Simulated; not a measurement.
# Al2O3: interstitial Li

Aim: put interstitial Li into a supercell of Al2O3, relax it, and see where its spin, its levels and any extra charge sit.

Computed with an electronic-structure code (DFT PBE, scalar-relativistic, plane waves, PAW, unless a step's input says otherwise).

### 1 The starting structure

Symmetry: R-3c, No. 167, trigonal system. Conventional cell: a = 4.761 Å, b = 4.761 Å, c = 12.996 Å, α = 90.00°, β = 90.00°, γ = 120.00°. Around Al (site symmetry 3) lie 6 O at 1.85 to 1.97 Å. Around O (site symmetry 2) lie 4 Al at 1.85 to 1.97 Å.

As a file:

```cif
data_structure
_symmetry_space_group_name_H-M 'R-3c:H'
_symmetry_Int_Tables_number 167
_cell_length_a 4.7605
_cell_length_b 4.7605
_cell_length_c 12.9956
_cell_angle_alpha 90.000
_cell_angle_beta 90.000
_cell_angle_gamma 120.000
_cell_volume 255.05
loop_
_atom_site_label
_atom_site_type_symbol
_atom_site_symmetry_multiplicity
_atom_site_Wyckoff_symbol
_atom_site_fract_x
_atom_site_fract_y
_atom_site_fract_z
_atom_site_occupancy
Al1 Al 12 c 0.66667 0.33333 0.18549 1
O1 O 18 e 0.64001 0.66667 0.41667 1
```

The runs take a perfect supercell of 40 atoms; the defect goes to fractional position (0.500, 0.000, 0.000).

### 2 The perfect supercell

input.yaml reads:

```yaml
crystal:
  lattice:
    - [-4.7605, -2.748476, 4.331867]
    - [4.7605, -2.748476, 4.331867]
    - [0.0, 5.496952, 4.331867]
  atoms:
    - { symbol: Al, position: [0.35216, 0.35216, 0.35216] }
    - { symbol: Al, position: [0.85216, 0.85216, 0.35216] }
    - { symbol: Al, position: [0.85216, 0.35216, 0.85216] }
    - { symbol: Al, position: [0.35216, 0.85216, 0.85216] }
    - { symbol: Al, position: [0.14784, 0.14784, 0.14784] }
    - { symbol: Al, position: [0.64784, 0.64784, 0.14784] }
    - { symbol: Al, position: [0.64784, 0.14784, 0.64784] }
    - { symbol: Al, position: [0.14784, 0.64784, 0.64784] }
    - { symbol: Al, position: [0.64784, 0.14784, 0.14784] }
    - { symbol: Al, position: [0.14784, 0.64784, 0.14784] }
    - { symbol: Al, position: [0.14784, 0.14784, 0.64784] }
    - { symbol: Al, position: [0.64784, 0.64784, 0.64784] }
    - { symbol: Al, position: [0.85216, 0.35216, 0.35216] }
    - { symbol: Al, position: [0.35216, 0.85216, 0.35216] }
    - { symbol: Al, position: [0.35216, 0.35216, 0.85216] }
    - { symbol: Al, position: [0.85216, 0.85216, 0.85216] }
    - { symbol: O, position: [0.09666, 0.40334, 0.25] }
    - { symbol: O, position: [0.59666, 0.90334, 0.25] }
    - { symbol: O, position: [0.59666, 0.40334, 0.75] }
    - { symbol: O, position: [0.09666, 0.90334, 0.75] }
    - { symbol: O, position: [0.25, 0.09666, 0.40334] }
    - { symbol: O, position: [0.75, 0.59666, 0.40334] }
    - { symbol: O, position: [0.75, 0.09666, 0.90334] }
    - { symbol: O, position: [0.25, 0.59666, 0.90334] }
    - { symbol: O, position: [0.40334, 0.25, 0.09666] }
    - { symbol: O, position: [0.90334, 0.75, 0.09666] }
    - { symbol: O, position: [0.90334, 0.25, 0.59666] }
    - { symbol: O, position: [0.40334, 0.75, 0.59666] }
    - { symbol: O, position: [0.90334, 0.09666, 0.25] }
    - { symbol: O, position: [0.40334, 0.59666, 0.25] }
    - { symbol: O, position: [0.40334, 0.09666, 0.75] }
    - { symbol: O, position: [0.90334, 0.59666, 0.75] }
    - { symbol: O, position: [0.75, 0.40334, 0.09666] }
    - { symbol: O, position: [0.25, 0.90334, 0.09666] }
    - { symbol: O, position: [0.25, 0.40334, 0.59666] }
    - { symbol: O, position: [0.75, 0.90334, 0.59666] }
    - { symbol: O, position: [0.59666, 0.25, 0.40334] }
    - { symbol: O, position: [0.09666, 0.75, 0.40334] }
    - { symbol: O, position: [0.09666, 0.25, 0.90334] }
    - { symbol: O, position: [0.59666, 0.75, 0.90334] }
basis:
  ecutwfc: 420
  fft_grid_basis: typed
kpoints:
  mp_grid: { grid: [3, 3, 3] }
hamiltonian:
  xc: pbe
  pseudopotentials: { kind: paw }
scf:
  occupations: { method: gaussian, width: 0.05 }
output:
  forces: true
  stress: false
  eigenvalues: true
  bader: false
  write_density: true
  volumetric_format: npy
```

Command:

```sh
dft run input.yaml --threads 4 --pin off --max-ram 10240MiB --backend cpu --events-out ev --progress --plain --runs-dir out
```

Standard output, shortened:

```text
Warning: RAYON_NUM_THREADS=4 ignored (pool sized by the plan → 4); use --threads N
[...]
Pseudopotentials: kind: paw
Pseudopotential: Al, paw, valence charge 3, recommended cutoff 420 eV (normal), Al.paw
Pseudopotential: O, paw, valence charge 6, recommended cutoff 420 eV (normal), O.paw
Functional definition: PBE
[...]
Crystal: 40 atoms, lattice volume = 340.072 Å³
Basis set: ecut = 420 eV, 6681 PW (Γ), exchange–correlation on 96×96×96 points (8 copies of the dense FFT grid, shifted against one another)
Bands: 136, of which v1, the nominal top of the filled ones, is band 96 counted from 1 (95 counted from 0)
Symmetry: 48 space group operations
Space group: R-3c (ITA 167), of the structure as read, at distance tolerance 7.0e-5 Å
[...]
SCF iter   6: F=-22278.201977 eV  HF=-22278.201977 eV  |F-HF|=5.48e-9  |Δ(HF+E_count)|=   9.98e-8  Δρ=1.99e-6  dr2=7.93e-9  ethr=5.21e-11  ⟨swp⟩=11.0  Hψ=2891  notcnv=0
[...]
SCF converged after 6 iterations
Free energy (F): -22278.201977 eV
[...]
E sigma→0 (E₀):  -22278.201977 eV
Fermi energy:    10.859325 eV
[...]
--- Forces (eV/Å), atoms counted from 1 ---
  atom   1  Al    -0.00000000     0.00000000    -0.02897937
  atom   2  Al    -0.00000000    -0.00000000    -0.02897937
  atom   3  Al    -0.00000000    -0.00000000    -0.02897937
  atom   4  Al    -0.00000000    -0.00000000    -0.02897937
  atom   5  Al    -0.00000000    -0.00000000     0.02897937
  atom   6  Al    -0.00000000    -0.00000000     0.02897937
  atom   7  Al    -0.00000000    -0.00000000     0.02897937
  atom   8  Al    -0.00000000    -0.00000000     0.02897937
[...]
--- Band table (eV; the first three rows and the last of 6) ---
[...]
```

Wall time 4.6 s (4 threads of Arm Neoverse V2, shared host); peak memory 1.3 GiB.

### 3 Relaxing the defect cell


input.yaml reads:

```yaml
crystal:
  lattice:
    - [-4.7605, -2.748476, 4.331867]
    - [4.7605, -2.748476, 4.331867]
    - [0.0, 5.496952, 4.331867]
  atoms:
    - { symbol: Al, position: [0.35216, 0.35216, 0.35216] }
    - { symbol: Al, position: [0.85216, 0.85216, 0.35216] }
    - { symbol: Al, position: [0.85216, 0.35216, 0.85216] }
    - { symbol: Al, position: [0.3564379777, 0.8557160456, 0.8568414589], spin: 0.5 }
    - { symbol: Al, position: [0.1527686196, 0.1515190933, 0.1500055786] }
    - { symbol: Al, position: [0.6489545503, 0.6515970294, 0.1480220877] }
    - { symbol: Al, position: [0.6442767083, 0.1408913166, 0.6516193218] }
    - { symbol: Al, position: [0.14784, 0.64784, 0.64784] }
    - { symbol: Al, position: [0.6450299866, 0.1517000192, 0.1529844739], spin: 0.5 }
    - { symbol: Al, position: [0.14784, 0.64784, 0.14784] }
    - { symbol: Al, position: [0.14784, 0.14784, 0.64784] }
    - { symbol: Al, position: [0.64784, 0.64784, 0.64784] }
    - { symbol: Al, position: [0.85216, 0.35216, 0.35216] }
    - { symbol: Al, position: [0.3583099811, 0.8473875349, 0.3617002875] }
    - { symbol: Al, position: [0.3514826303, 0.3490282689, 0.8518755204] }
    - { symbol: Al, position: [0.8528584527, 0.8517715711, 0.8580293287] }
    - { symbol: O, position: [0.09666, 0.40334, 0.25] }
    - { symbol: O, position: [0.6002004591, 0.9056261235, 0.2488064996], spin: 0.5 }
    - { symbol: O, position: [0.59666, 0.40334, 0.75] }
    - { symbol: O, position: [0.09666, 0.90334, 0.75] }
    - { symbol: O, position: [0.25, 0.09666, 0.40334] }
    - { symbol: O, position: [0.75, 0.59666, 0.40334] }
    - { symbol: O, position: [0.7479748015, 0.1025573155, 0.9022187838], spin: 0.5 }
    - { symbol: O, position: [0.25, 0.59666, 0.90334] }
    - { symbol: O, position: [0.4062347129, 0.2495976252, 0.0967710523], spin: 0.5 }
    - { symbol: O, position: [0.90334, 0.75, 0.09666] }
    - { symbol: O, position: [0.90334, 0.25, 0.59666] }
    - { symbol: O, position: [0.40334, 0.75, 0.59666] }
    - { symbol: O, position: [0.90334, 0.09666, 0.25] }
    - { symbol: O, position: [0.40334, 0.59666, 0.25] }
    - { symbol: O, position: [0.4043241886, 0.0936317443, 0.7551856936], spin: 0.5 }
    - { symbol: O, position: [0.90334, 0.59666, 0.75] }
    - { symbol: O, position: [0.75, 0.40334, 0.09666] }
    - { symbol: O, position: [0.2535832275, 0.9002809066, 0.0894370952], spin: 0.5 }
    - { symbol: O, position: [0.25, 0.40334, 0.59666] }
    - { symbol: O, position: [0.75, 0.90334, 0.59666] }
    - { symbol: O, position: [0.59666, 0.25, 0.40334] }
    - { symbol: O, position: [0.09666, 0.75, 0.40334] }
    - { symbol: O, position: [0.09666, 0.25, 0.90334] }
    - { symbol: O, position: [0.5985441663, 0.7513367913, 0.9112580984], spin: 0.5 }
    - { symbol: Li, position: [0.4959277584, 0.00668797, -0.0019649471], spin: 0.5 }
magnetization:
  spin_polarized: true
basis:
  ecutwfc: 420
  fft_grid_basis: typed
kpoints:
  mp_grid: { grid: [3, 3, 3] }
hamiltonian:
  xc: pbe
  pseudopotentials: { kind: paw }
scf:
  occupations: { method: gaussian, width: 0.05 }
output:
  forces: true
  stress: false
  eigenvalues: false
  bader: false
  write_density: false
  volumetric_format: npy
  populations: true
relax:
  adjacent_minimum: "off"
  max_steps: 30
  f_tol: 0.05
```

Command:

```sh
dft run input.yaml --threads 4 --pin off --max-ram 10240MiB --backend cpu --events-out ev --progress --plain --runs-dir out
```

Standard output:

```text
settings of this run that can trade accuracy for cost: output.eigenvalues: false. Do not mix this run's numbers with those of runs without the same settings; the input reference describes each key
Warning: RAYON_NUM_THREADS=4 ignored (pool sized by the plan → 4); use --threads N
Engine: dft, aarch64-unknown-linux-gnu
[... 3 set-up lines as earlier in the session ...]
Pseudopotential: Li, paw, valence charge 3, recommended cutoff 420 eV (normal), Li.paw
[... 1 set-up line as earlier in the session ...]
  parameter kappa = 0.804
  parameter beta = 0.06672455060314922
  exchange = pbe_x(kappa = kappa, mu = beta*pi^2/3)
  correlation = pbe_c(beta = beta)
Crystal: 41 atoms, lattice volume = 340.072 Å³
Basis set: ecut = 420 eV, 6681 PW (Γ), exchange–correlation on 96×96×96 points (8 copies of the dense FFT grid, shifted against one another)
Bands: 141, of which v1, the nominal top of the filled ones, is band 98 counted from 1 (97 counted from 0)
Symmetry: 1 space group operations
Space group: P1 (ITA 1), of the structure as read, at distance tolerance 7.0e-5 Å
Magnetic group: BNS 1.1 (UNI 1), of the structure as read, at distance tolerance 7.0e-5 Å
k-points: 14 of 27 (time reversal used)
Non-local potential: Al, projectors of the file, l = 0: 2, l = 1: 2, l = 2: 1
Non-local potential: O, projectors of the file, l = 0: 2, l = 1: 2, l = 2: 1
Non-local potential: Li, projectors of the file, l = 0: 3, l = 1: 2, l = 2: 1
PAW form: soft (Blöchl's): semilocal exchange-correlation on the pseudo side does not see the compensation charge
PAW one-centre angular grid: Al, 110 points (default); XC on 64 Gauss nodes
PAW one-centre angular grid: O, 110 points (default); XC on 64 Gauss nodes
PAW one-centre angular grid: Li, 110 points (default); XC on 64 Gauss nodes
Initial density: superposition of atomic densities (chi_scale 0.1, normalization cell, long waves kept (reshape's long-wave potential 0.18 eV rms))
Starting moments: Σ|m| = 4.5 μB on 9 of 41 sites
Initial wavefunctions: pseudopotential atomic-orbital guess
Functional: x = pbe(κ = 0.804, μ = 0.2195149727645171), c = pbe(β = 0.06672455060314922)
SCF iter   1: F=—  HF=-22491.447952 eV  |F-HF|=—  |Δ(HF+E_count)|=         —  Δρ=7.49e-2 (↑5.84e-2 ↓7.49e-2)  dr2=5.35e1  dr2_m=1.58e0  M=0.481 μB ∫|m|=0.685 μB  β_m=0.30  ethr=3.10e-3  ⟨swp⟩=6.6  Hψ=18376  notcnv=0  defer=433
preconditioner: auto → Kerker (q_TF=auto, 2.487 Å⁻¹)  [metal: Δε(μ)=0.011 eV  Ē_g=18.529 eV  σ=0.050 eV  W_gap=0.13  n_scr=86 (ndim 8)  ℏωp=28.0 eV  f_vac=0.000  D(μ)=5.34/eV (n_scr^D=26)]
spin=Collinear: Kerker preconditioning applied to the charge; magnetization (m = ρ↑ − ρ↓) channel mixes plain (no charge-response kernel on spin).
SCF iter   2: F=—  HF=-22481.414957 eV  |F-HF|=—  |Δ(HF+E_count)|=    1.00e1  Δρ=4.39e-2 (↑3.28e-2 ↓4.39e-2)  dr2=1.86e1  dr2_m=8.46e-1  M=0.354 μB ∫|m|=0.508 μB  β_m=0.30  ethr=3.10e-3  ⟨swp⟩=2.0  Hψ=7112  notcnv=0  defer=1069
SCF iter   3: F=—  HF=-22476.972234 eV  |F-HF|=—  |Δ(HF+E_count)|=    4.44e0  Δρ=2.14e-2 (↑2.13e-2 ↓2.14e-2)  dr2=2.88e0  dr2_m=4.63e-1  M=0.201 μB ∫|m|=0.361 μB  β_m=0.30  ethr=3.10e-3  ⟨swp⟩=3.4  Hψ=6131  notcnv=0  defer=1069
SCF iter   4: F=—  HF=-22476.594033 eV  |F-HF|=—  |Δ(HF+E_count)|=   3.78e-1  Δρ=9.44e-3 (↑9.37e-3 ↓9.44e-3)  dr2=2.17e-1  dr2_m=2.54e-1  M=0.097 μB ∫|m|=0.257 μB  β_m=0.30  ethr=1.48e-3  ⟨swp⟩=2.5  Hψ=4769  notcnv=0  defer=1051
SCF iter   5: F=—  HF=-22476.641775 eV  |F-HF|=—  |Δ(HF+E_count)|=   4.77e-2  Δρ=7.23e-3 (↑6.85e-3 ↓7.23e-3)  dr2=1.50e-1  dr2_m=1.35e-1  M=0.058 μB ∫|m|=0.200 μB  β_m=0.30  ethr=1.11e-4  ⟨swp⟩=1.5  Hψ=2990  notcnv=0  defer=1051
SCF iter   6: F=—  HF=-22476.643163 eV  |F-HF|=—  |Δ(HF+E_count)|=   1.39e-3  Δρ=5.21e-3 (↑4.74e-3 ↓5.21e-3)  dr2=1.89e-2  dr2_m=7.28e-2  M=0.039 μB ∫|m|=0.150 μB  β_m=0.30  ethr=7.69e-5  ⟨swp⟩=3.0  Hψ=5918  notcnv=0  defer=1051
[... 99 lines left out ...]
    - { symbol: Al, position: [0.6657075772214972, 0.16552415597901146, 0.166087656265759] }
    - { symbol: Al, position: [0.14779568978774166, 0.6484127083777114, 0.1473085924788102] }
    - { symbol: Al, position: [0.14859487679007694, 0.14673539666910984, 0.6481774453643645] }
    - { symbol: Al, position: [0.6469228047973878, 0.6476062618042626, 0.6489842892145756] }
    - { symbol: Al, position: [0.8617245241123763, 0.3615398714077397, 0.36211395763311716] }
    - { symbol: Al, position: [0.352719123952291, 0.851236007112144, 0.35363914116742523] }
    - { symbol: Al, position: [0.35142121714564545, 0.35306311077987274, 0.8531080366619616] }
    - { symbol: Al, position: [0.8532476000326347, 0.8525386527193075, 0.8518091751651167] }
    - { symbol: O, position: [0.1025900428551626, 0.40321023719047155, 0.25050564307510337] }
    - { symbol: O, position: [0.5962060048045605, 0.9116476685888881, 0.24696041145660697] }
    - { symbol: O, position: [0.5962271276278691, 0.40273045986178646, 0.7534516530224138] }
    - { symbol: O, position: [0.09361070256247589, 0.90088162426942, 0.7431960280250328] }
    - { symbol: O, position: [0.25306687525366334, 0.09604251024937954, 0.4033018022836832] }
    - { symbol: O, position: [0.7501208726812147, 0.6024055045352034, 0.40378090486212115] }
    - { symbol: O, position: [0.7465701794640818, 0.09602241711616599, 0.9122149525035201] }
    - { symbol: O, position: [0.24281854174623407, 0.5934274968159188, 0.9014567860684084] }
    - { symbol: O, position: [0.4118282372532823, 0.24638818896216103, 0.0965934548391042] }
    - { symbol: O, position: [0.9029173550552287, 0.7528831281307293, 0.09661623533208008] }
    - { symbol: O, position: [0.9033927931773215, 0.2499348206495865, 0.6029779231358927] }
    - { symbol: O, position: [0.4010701540950887, 0.7426259758019642, 0.593998827546911] }
    - { symbol: O, position: [0.9072137238052332, 0.09957240713845206, 0.258400821764878] }
    - { symbol: O, position: [0.4045983235053731, 0.5977250386434807, 0.24814674411829638] }
    - { symbol: O, position: [0.40461856211850344, 0.0888108641612062, 0.754641914539419] }
    - { symbol: O, position: [0.8982339775838818, 0.5972468451354811, 0.7510940127225163] }
    - { symbol: O, position: [0.7580125981585916, 0.40702950362462775, 0.10014064559115482] }
    - { symbol: O, position: [0.25425685112856844, 0.9044352325719149, 0.08937846335639932] }
    - { symbol: O, position: [0.2507036251803897, 0.3980476823144474, 0.5978174656878319] }
    - { symbol: O, position: [0.7477578873613463, 0.9044121679709184, 0.598295496883206] }
    - { symbol: O, position: [0.5997556382924575, 0.25782917172993447, 0.4075991563987712] }
    - { symbol: O, position: [0.09743233417922526, 0.7505221428720392, 0.39862138481379444] }
    - { symbol: O, position: [0.09790903830816283, 0.2475724514646657, 0.9049814453603677] }
    - { symbol: O, position: [0.5889991333176556, 0.7540701782262745, 0.9050088150126382] }
    - { symbol: Li, position: [0.5004020964693876, 0.00021139002634812387, 0.0008289976757674122] }
--- Löwdin populations: 41 sites ---
  site symbol       q [e]    m [muB]
     0     Al      1.7256    -0.0000
     1     Al      1.7256     0.0000
     2     Al      1.7256    -0.0000
     3     Al      1.8033     0.0000
     4     Al      1.7412     0.0000
     5     Al      1.7412     0.0000
     6     Al      1.7412     0.0000
     7     Al      1.7280    -0.0000
     8     Al      1.8033     0.0000
     9     Al      1.7256    -0.0000
    10     Al      1.7256    -0.0000
    11     Al      1.7256     0.0000
    12     Al      1.7280    -0.0000
    13     Al      1.7412     0.0000
    14     Al      1.7412     0.0000
    15     Al      1.7412     0.0000
    16      O      6.8046     0.0000
    17      O      6.8239    -0.0000
    18      O      6.8031    -0.0000
    19      O      6.8055     0.0000
    20      O      6.8031     0.0000
    21      O      6.8046    -0.0000
    22      O      6.8238    -0.0000
    23      O      6.8055     0.0000
    24      O      6.8238    -0.0000
    25      O      6.8031    -0.0000
    26      O      6.8046    -0.0000
    27      O      6.8055     0.0000
    28      O      6.8055     0.0000
    29      O      6.8031    -0.0000
    30      O      6.8238    -0.0000
    31      O      6.8046     0.0000
    32      O      6.8055     0.0000
    33      O      6.8239    -0.0000
    34      O      6.8046    -0.0000
    35      O      6.8031    -0.0000
    36      O      6.8055     0.0000
    37      O      6.8046    -0.0000
    38      O      6.8031     0.0000
    39      O      6.8238    -0.0000
    40     Li      2.1511     0.0000
  spilling = 0.008016 (of n_electrons = 195.000000)
settings of this run that can trade accuracy for cost: output.eigenvalues: false. Do not mix this run's numbers with those of runs without the same settings; the input reference describes each key
```

Run time: 2.9 min. Hardware: 4 threads of Arm Neoverse V2, shared host; peak memory 1.8 GiB.

```tsv
step	energy from step 1 (eV)	largest force component (eV/Å)
1	0.000	7.049
2	-1.071	4.689
3	-1.851	0.528
4	-1.867	0.050
5	-1.867	0.050
6	-1.868	0.002
```

(Part 1 of 3 ends here.)
